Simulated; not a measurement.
# TaN₂ (doublet): PBE, r2SCAN, PBE0, B3LYP, wB97M-V, B2PLYP, RPA-PBE over vertical spin and charge gaps, def2-SVP

Aim: run TaN₂ (doublet) with these functionals over vertical spin and charge gaps, and hold them against the top wave-function level at the same points.

Method: def2-SVP, all electrons in the functionals, frozen cores in the correlation of double hybrids and RPA; program: unnamed code, Gaussian basis.

To be run: PBE, r2SCAN, PBE0, B3LYP, wB97M-V, B2PLYP, RPA-PBE, at charge 0, doublet; charge 0, quartet; charge 1, singlet; charge 1, triplet.

11 further runs of the same task are left out: 6 for a known fault of the program, 5 set aside as unsound or not needed.

### Step 1. The system

The geometry is a PBE0/def2-TZVP stationary point (not a proven minimum). No spin-orbit coupling is included. Elements past krypton take def2 core potentials.

3 atoms, charge 0, spin multiplicity 2.

Atoms are counted from 1 here; the program's logs count them from 0.

Bond lengths: Ta1–N2 1.747 Å, Ta1–N3 1.747 Å. Angles: N2–Ta1–N3 99.1°.

Coordinates:

```xyz
3
charge 0, multiplicity 2
Ta    0.0000   -0.1520    0.0000
N     0.0000    0.9820   -1.3291
N     0.0000    0.9820    1.3291
```

No dispersion term is added; wB97M-V holds VV10 nonlocal correlation. B3LYP takes the VWN-RPA correlation.

The geometry shown and the zero of energy belong to the point charge 0, doublet. The yardstick, UCCSD(T), and other wave-function levels (R restricted, U unrestricted, valence and pair active spaces) come from earlier runs.

### Step 2. PBE, charge 0, doublet

File in.yaml:

```yaml
crystal:
  periodic: [false, false, false]
  atoms:
    - {symbol: Ta, position_ang: [0.000000, -0.152029, 0.000000]}
    - {symbol: N, position_ang: [0.000000, 0.982005, -1.329130]}
    - {symbol: N, position_ang: [0.000000, 0.982005, 1.329130]}
basis:
  gaussian: {orbitals: def2-SVP}
magnetization: {spin_polarized: true, initial_magnetization: 1}
hamiltonian: {xc: {name: PBE}}
output: {orbitals: {seedname: orbitals}}
```

On the command line:

```sh
dft run in.yaml --threads 1 --pin off --events-out ev --progress --plain --max-ram 4096MiB --backend cpu
```

What it wrote, cut to the lines that bear on the results:

```text
Functional definition: PBE
  name "PBE"
  cite "Perdew, Burke & Ernzerhof, Phys. Rev. Lett. 77, 3865 (1996) doi:10.1103/PhysRevLett.77.3865"
  parent pbe
[...]
648 factors; their error is unknown
[...]
mean field -4522.78421307 eV, -166.2092541770 hartree, gradient 8.4e-5 eV, S^2 0.768431; 11 other end points of the search recorded, 0 dependent functions left out
reference -4522.78425348 eV, -166.2092556619 hartree; 14, 13 occupied and 46, 47 virtual orbitals, 648 factors
Total energy: -4522.78425348 eV, -166.2092556619 hartree
```

It took 11 s on 1 thread of AMD EPYC 7R13, shared host.

From the report: ⟨S²⟩ of the determinant 0.768 (pure doublet: 0.75).

### Step 3. PBE, charge 0, quartet

in.yaml, as its differences from that of step 2:

```diff
@@ -8,3 +8,3 @@
   gaussian: {orbitals: def2-SVP}
-magnetization: {spin_polarized: true, initial_magnetization: 1}
+magnetization: {spin_polarized: true, initial_magnetization: 3}
 hamiltonian: {xc: {name: PBE}}
```

Same command.

What it wrote, cut to the lines that bear on the results:

```text
Functional definition: PBE
  name "PBE"
  cite "Perdew, Burke & Ernzerhof, Phys. Rev. Lett. 77, 3865 (1996) doi:10.1103/PhysRevLett.77.3865"
  parent pbe
[...]
648 factors; their error is unknown
[...]
mean field -4521.60847319 eV, -166.1660465333 hartree, gradient 1.4e-5 eV, S^2 3.763931; 14 other end points of the search recorded, 0 dependent functions left out
reference -4521.60851530 eV, -166.1660480808 hartree; 15, 12 occupied and 45, 48 virtual orbitals, 648 factors
Total energy: -4521.60851530 eV, -166.1660480808 hartree
```

Wall time 11 s (1 thread of AMD EPYC 7R13, shared host).

From the report: ⟨S²⟩ of the determinant 3.764 (pure quartet: 3.75).

From charge 0, doublet: +113.4 kJ/mol.

### Step 4. PBE, charge 1, singlet

in.yaml, as its differences from that of step 3:

```diff
@@ -8,3 +8,4 @@
   gaussian: {orbitals: def2-SVP}
-magnetization: {spin_polarized: true, initial_magnetization: 3}
+total_charge: 1
+magnetization: {spin_polarized: true, initial_magnetization: 0}
 hamiltonian: {xc: {name: PBE}}
```

The command is unchanged.

What it wrote, cut to the lines that bear on the results:

```text
Functional definition: PBE
  name "PBE"
  cite "Perdew, Burke & Ernzerhof, Phys. Rev. Lett. 77, 3865 (1996) doi:10.1103/PhysRevLett.77.3865"
  parent pbe
[...]
648 factors; their error is unknown
[...]
mean field -4514.09862841 eV, -165.8900648281 hartree, gradient 2.0e-5 eV, S^2 0.212856; 17 other end points of the search recorded, 0 dependent functions left out
reference -4514.09867759 eV, -165.8900666354 hartree; 13, 13 occupied and 47, 47 virtual orbitals, 648 factors
Total energy: -4514.09867759 eV, -165.8900666354 hartree
```

It took 13 s on 1 thread of AMD EPYC 7R13, shared host.

From the report: ⟨S²⟩ of the determinant 0.213 (pure singlet: 0.00).

From charge 0, doublet: +838.0 kJ/mol.

### Step 5. PBE, charge 1, triplet

in.yaml, as its differences from that of step 4:

```diff
@@ -9,3 +9,3 @@
 total_charge: 1
-magnetization: {spin_polarized: true, initial_magnetization: 0}
+magnetization: {spin_polarized: true, initial_magnetization: 2}
 hamiltonian: {xc: {name: PBE}}
```

The command is unchanged.

What it wrote, cut to the lines that bear on the results:

```text
Functional definition: PBE
  name "PBE"
  cite "Perdew, Burke & Ernzerhof, Phys. Rev. Lett. 77, 3865 (1996) doi:10.1103/PhysRevLett.77.3865"
  parent pbe
[...]
648 factors; their error is unknown
[...]
mean field -4513.65620860 eV, -165.8738061999 hartree, gradient 2.9e-5 eV, S^2 2.035922; 14 other end points of the search recorded, 0 dependent functions left out
reference -4513.65625831 eV, -165.8738080268 hartree; 14, 12 occupied and 46, 48 virtual orbitals, 648 factors
Total energy: -4513.65625831 eV, -165.8738080268 hartree
```

Run time: 14 s. Hardware: 1 thread of AMD EPYC 7R13, shared host.

From the report: ⟨S²⟩ of the determinant 2.036 (pure triplet: 2.00).

From charge 0, doublet: +880.7 kJ/mol.

### Step 6. r2SCAN, charge 0, doublet

in.yaml, as its differences from that of step 5:

```diff
@@ -8,5 +8,3 @@
   gaussian: {orbitals: def2-SVP}
-total_charge: 1
-magnetization: {spin_polarized: true, initial_magnetization: 2}
-hamiltonian: {xc: {name: PBE}}
-output: {orbitals: {seedname: orbitals}}
+magnetization: {spin_polarized: true, initial_magnetization: 1}
+hamiltonian: {xc: {name: r2SCAN}}
```

The command is unchanged.

What it wrote, cut to the lines that bear on the results:

```text
Functional definition: r2SCAN
  name "r2SCAN"
  cite "Furness, Kaplan, Ning, Perdew & Sun, J. Phys. Chem. Lett. 11, 8208 (2020) doi:10.1021/acs.jpclett.0c02405"
  cite "Furness, Kaplan, Ning, Perdew & Sun, J. Phys. Chem. Lett. 11, 9248 (2020) doi:10.1021/acs.jpclett.0c03077"
  parent r2scan
[...]
648 factors; their error is unknown
[...]
mean field -4523.92227939 eV, -166.2510773430 hartree, gradient 4.5e-5 eV, S^2 0.796348; 6 other end points of the search recorded, 0 dependent functions left out
reference -4523.92230359 eV, -166.2510782323 hartree; 14, 13 occupied and 46, 47 virtual orbitals, 648 factors
Total energy: -4523.92230359 eV, -166.2510782323 hartree
```

Run time: 12 s. Hardware: 1 thread of AMD EPYC 7R13, shared host.

From the report: ⟨S²⟩ of the determinant 0.796 (pure doublet: 0.75).

### Step 7. r2SCAN, charge 0, quartet

in.yaml, as its differences from that of step 6:

```diff
@@ -8,3 +8,3 @@
   gaussian: {orbitals: def2-SVP}
-magnetization: {spin_polarized: true, initial_magnetization: 1}
+magnetization: {spin_polarized: true, initial_magnetization: 3}
 hamiltonian: {xc: {name: r2SCAN}}
```

Launched as before.

What it wrote, cut to the lines that bear on the results:

```text
Functional definition: r2SCAN
  name "r2SCAN"
  cite "Furness, Kaplan, Ning, Perdew & Sun, J. Phys. Chem. Lett. 11, 8208 (2020) doi:10.1021/acs.jpclett.0c02405"
  cite "Furness, Kaplan, Ning, Perdew & Sun, J. Phys. Chem. Lett. 11, 9248 (2020) doi:10.1021/acs.jpclett.0c03077"
  parent r2scan
[...]
648 factors; their error is unknown
[...]
mean field -4522.81172972 eV, -166.2102653953 hartree, gradient 8.7e-6 eV, S^2 3.784024; 18 other end points of the search recorded, 0 dependent functions left out
reference -4522.81175289 eV, -166.2102662469 hartree; 15, 12 occupied and 45, 48 virtual orbitals, 648 factors
Total energy: -4522.81175289 eV, -166.2102662469 hartree
```

Wall time 31 s (1 thread of AMD EPYC 7R13, shared host).

From the report: ⟨S²⟩ of the determinant 3.784 (pure quartet: 3.75).

From charge 0, doublet: +107.2 kJ/mol.

### Step 8. r2SCAN, charge 1, singlet

in.yaml, as its differences from that of step 7:

```diff
@@ -8,3 +8,5 @@
   gaussian: {orbitals: def2-SVP}
-magnetization: {spin_polarized: true, initial_magnetization: 3}
+total_charge: 1
+magnetization: {spin_polarized: true, initial_magnetization: 0}
 hamiltonian: {xc: {name: r2SCAN}}
+output: {forces: true}
```

Same command.

What it wrote:

```text
Functional definition: r2SCAN
  name "r2SCAN"
  cite "Furness, Kaplan, Ning, Perdew & Sun, J. Phys. Chem. Lett. 11, 8208 (2020) doi:10.1021/acs.jpclett.0c02405"
  cite "Furness, Kaplan, Ning, Perdew & Sun, J. Phys. Chem. Lett. 11, 9248 (2020) doi:10.1021/acs.jpclett.0c03077"
  parent r2scan
  parameter k0 = 0.174
  parameter k1 = 0.065
  parameter a1 = 4.9479
  exchange = r2scan_x(k0 = k0, k1 = k1, a1 = a1)
  correlation = r2scan_c
648 factors; their error is unknown
mean field evaluation 1: about -4491.1417 eV, gradient 7.2e1 eV
mean field evaluation 2: about -4218.7714 eV, gradient 2.0e2 eV
mean field evaluation 4: about -4513.9493 eV, gradient 1.6e1 eV
mean field evaluation 8: about -4515.0878 eV, gradient 2.8e-1 eV
mean field evaluation 16: about -4515.0534 eV, gradient 1.3e-4 eV
mean field evaluation 32: about -4515.1535 eV, gradient 8.1e-4 eV
mean field evaluation 64: about -4514.4851 eV, gradient 4.5e-2 eV
mean field evaluation 96: about -4515.1063 eV, gradient 5.0e-1 eV
mean field -4515.15351318 eV, -165.9288311284 hartree, gradient 2.5e-5 eV, S^2 0.497696; 15 other end points of the search recorded, 0 dependent functions left out
the calculation of the forces begins
reference -4515.15353805 eV, -165.9288320425 hartree; 13, 13 occupied and 47, 47 virtual orbitals, 648 factors
Total energy: -4515.15353805 eV, -165.9288320425 hartree
Atom 0 at     0.000000    -0.152029     0.000000 Å, force     0.000000    -1.240005    -0.000000 eV/Å
Atom 1 at     0.000000     0.982005    -1.329130 Å, force    -0.000000     0.620002     0.272785 eV/Å
Atom 2 at     0.000000     0.982005     1.329130 Å, force     0.000000     0.620002    -0.272785 eV/Å
Dipole moment:    -0.000000    -0.963475     0.000000 e Å
```

It took 28 s on 1 thread of AMD EPYC 7R13, shared host.

From the report: ⟨S²⟩ of the determinant 0.498 (pure singlet: 0.00).

From charge 0, doublet: +846.1 kJ/mol.

### Step 9. r2SCAN, charge 1, triplet

in.yaml, as its differences from that of step 8:

```diff
@@ -9,4 +9,3 @@
 total_charge: 1
-magnetization: {spin_polarized: true, initial_magnetization: 0}
+magnetization: {spin_polarized: true, initial_magnetization: 2}
 hamiltonian: {xc: {name: r2SCAN}}
-output: {forces: true}
```

Same command.

What it wrote, cut to the lines that bear on the results:

```text
Functional definition: r2SCAN
  name "r2SCAN"
  cite "Furness, Kaplan, Ning, Perdew & Sun, J. Phys. Chem. Lett. 11, 8208 (2020) doi:10.1021/acs.jpclett.0c02405"
  cite "Furness, Kaplan, Ning, Perdew & Sun, J. Phys. Chem. Lett. 11, 9248 (2020) doi:10.1021/acs.jpclett.0c03077"
  parent r2scan
[...]
648 factors; their error is unknown
[...]
mean field -4514.85362861 eV, -165.9178105736 hartree, gradient 2.5e-6 eV, S^2 2.093354; 16 other end points of the search recorded, 0 dependent functions left out
reference -4514.85365272 eV, -165.9178114596 hartree; 14, 12 occupied and 46, 48 virtual orbitals, 648 factors
Total energy: -4514.85365272 eV, -165.9178114596 hartree
```

Run time: 28 s. Hardware: 1 thread of AMD EPYC 7R13, shared host.

From the report: ⟨S²⟩ of the determinant 2.093 (pure triplet: 2.00).

From charge 0, doublet: +875.0 kJ/mol.

### Step 10. PBE0, charge 0, doublet

in.yaml, as its differences from that of step 9:

```diff
@@ -8,4 +8,4 @@
   gaussian: {orbitals: def2-SVP}
-total_charge: 1
-magnetization: {spin_polarized: true, initial_magnetization: 2}
-hamiltonian: {xc: {name: r2SCAN}}
+magnetization: {spin_polarized: true, initial_magnetization: 1}
+hamiltonian: {xc: {name: PBE0}}
+output: {orbitals: {seedname: orbitals}}
```

Same command.

What it wrote, cut to the lines that bear on the results:

```text
Functional definition: PBE0
  name "PBE0"
  cite "Adamo & Barone, J. Chem. Phys. 110, 6158 (1999) doi:10.1063/1.478522"
  cite "Perdew, Burke & Ernzerhof, Phys. Rev. Lett. 77, 3865 (1996) doi:10.1103/PhysRevLett.77.3865"
  parent pbe
[...]
597 factors; integrals over basis functions are off by at most 8.4e-4 eV
[...]
mean field -4520.71333359 eV, -166.1331507597 hartree, gradient 4.6e-5 eV, S^2 0.805762; 0 other end points of the search recorded, 0 dependent functions left out
reference -4520.71336455 eV, -166.1331518977 hartree; 14, 13 occupied and 46, 47 virtual orbitals, 597 factors
Total energy: -4520.71336455 eV, -166.1331518977 hartree
```

Run time: 2.4 s. Hardware: 1 thread of AMD EPYC 7R13, shared host.

From the report: ⟨S²⟩ of the determinant 0.806 (pure doublet: 0.75).

Orbitals, density, ELF and potential are computed afterwards from the orbital file.

Frontier orbitals at PBE0/def2-SVP (alpha spin), with the share of their density that lies nearest to each atom:

```csv
orbital,energy (eV),lies on
HOMO,-6.68,"N2, N3 about 48 % each"
LUMO,-3.55,"Ta1 87 %; N2, N3 about 6 % each"
```

ELF in a plane through or near 3 of the atoms.

Ten even steps from ' ' (0.00) to '@' (0.92):
```
                                                        
                                                        
                                                        
                ..                    ..                
          ..::::----::..        ..::----::::..          
        ::==++**##**++--..    ..--++####**++==::        
      ..--**##%%@@%%##++::....--++##%%@@%%##++--..      
      ::++##@@@@%%**####++::::++####**%%@@@@##++::      
    ..--++%%@@@@**--++%%**::--**%%==++==@@@@%%++--      
    ..--++##@@@@++::++%%==----++%%==----@@@@##++--      
      ::==**##%%%%%%##++**%%##**++####%%%%##**==::      
      ..--==++**##**==++%%::--##++==**##**++==--..      
        ..::--====----**%%  ..##**----====--::..        
            ..::::::--**%%%%%%%%**--::::::..            
              ......--++********++--......              
                  ..::::--------::::..                  
                    ..::::----::::..                    
                    ....::::::::....                    
                        ........                        
                                                        
```
The map spans 7.9 Å across and 6.7 Å up, centred on the molecule. Atoms in the plane (x, y in Å): Ta1 (0.0, -0.8), N2 (-1.3, 0.4), N3 (1.3, 0.4).

log10 of the density (e/Å³) in the same plane.

Ten even steps from '0' (-4.0) to '9' (1.6):
```
0000000000000000000000000000
0000000000000000000000000000
0000001112211111122111000000
0000112233322222233322110000
0001223344333333334433221000
0012344555554444555554432100
0123345666655555566665433210
0123456777766556677776543210
0123456789876666789876543210
0123456788877667789876543210
0123455677777887777766543210
0123445666778778776665443210
0122344556678678766554432210
0012234455678887765544322100
0011223445567777655443221100
0001122334455555544332211000
0001112233444554443322111000
0000111223334444333222110000
0000011122233333322211100000
0000001111222222221111000000
```
The map spans 7.9 Å across and 6.7 Å up, centred on the molecule. Atoms in the plane (x, y in Å): Ta1 (0.0, -0.8), N2 (-1.3, 0.4), N3 (1.3, 0.4).

On the surface of density 0.002 e/bohr³ the electrostatic potential runs from -2.01 V near N2 to 6.82 V near Ta1.

The spin density lies nearest to N2, N3 about 41 % each; Ta1 18 % (beta excess).

(Part 1 of 3 ends here.)
